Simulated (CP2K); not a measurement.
The system is Ti2Rh.

```
CELL_PARAMETERS angstrom
5.36148 0.00000 0.00000
3.62415 3.95107 0.00000
-4.49282 -1.97554 2.15808
ATOMIC_POSITIONS crystal
Rh 0.00000 0.00000 0.00000
Ti 0.33842 0.33842 0.00000
Ti 0.66158 0.66158 0.00000
```

The cell comes from a database or a generator and needn't be the stable form of this composition.

```yaml
Program: CP2K 2026.2
Task: single point
Functional: PBEsol
Potentials_or_basis: POTENTIAL_UZH Rh GTH-PBE-q17, Ti GTH-PBE-q12; TZVP-MOLOPT-PBE-GTH basis
Density_cutoff: 6123 eV
k_mesh: 12 × 12 × 12
Occupations: fermi-dirac, width 0.05 eV
Spin: no spin polarisation
```

On this cell: pressure -3.5 GPa; largest force 0.018 eV/Å; band gap on the k mesh none (metal or under the smearing width).

The same run follows on a disturbed copy (atoms moved at random, drawn with an rms of 0.05 Å):

```
Rh Ti
1.0
     5.36148    0.00000    0.00000
     3.62415    3.95107    0.00000
    -4.49282   -1.97554    2.15808
Rh Ti
1 2
Direct
  0.99034 0.00064 0.98764
  0.33760 0.34528 0.00066
  0.65895 0.66384 0.99180
```

Problem. What does the disturbed cell give?

Solution. The energy (extrapolated to zero smearing) moves by +1.3 meV/atom; pressure -3.6 GPa; largest force 0.184 eV/Å; band gap on the k mesh none (metal or under the smearing width).

Forces on the atoms (eV/Å):
```
Rh   0.136  0.010  0.100
Ti   0.036  0.002 -0.165
Ti  -0.172 -0.012  0.065
```

Stress tensor (GPa, compression positive):
```
-4.00 -0.35 -0.19
-0.35 -3.57 -0.08
-0.19 -0.08 -3.36
```

Caveats: the potentials were made for another functional, which shifts forces and pressure; the basis of atomic orbitals isn't converged, which shifts pressures, moduli and gaps.

Cost: of two timed runs behind this (PBEsol single point; inputs of 3 atoms), the shorter needed 6.8 min of wall time and the longer 13 min, on one thread of Arm Neoverse V1. Launch command: `OMP_NUM_THREADS=1 cp2k.psmp -i ti2rh_scf.inp -o ti2rh_scf.out`. The hosts were shared with other jobs.
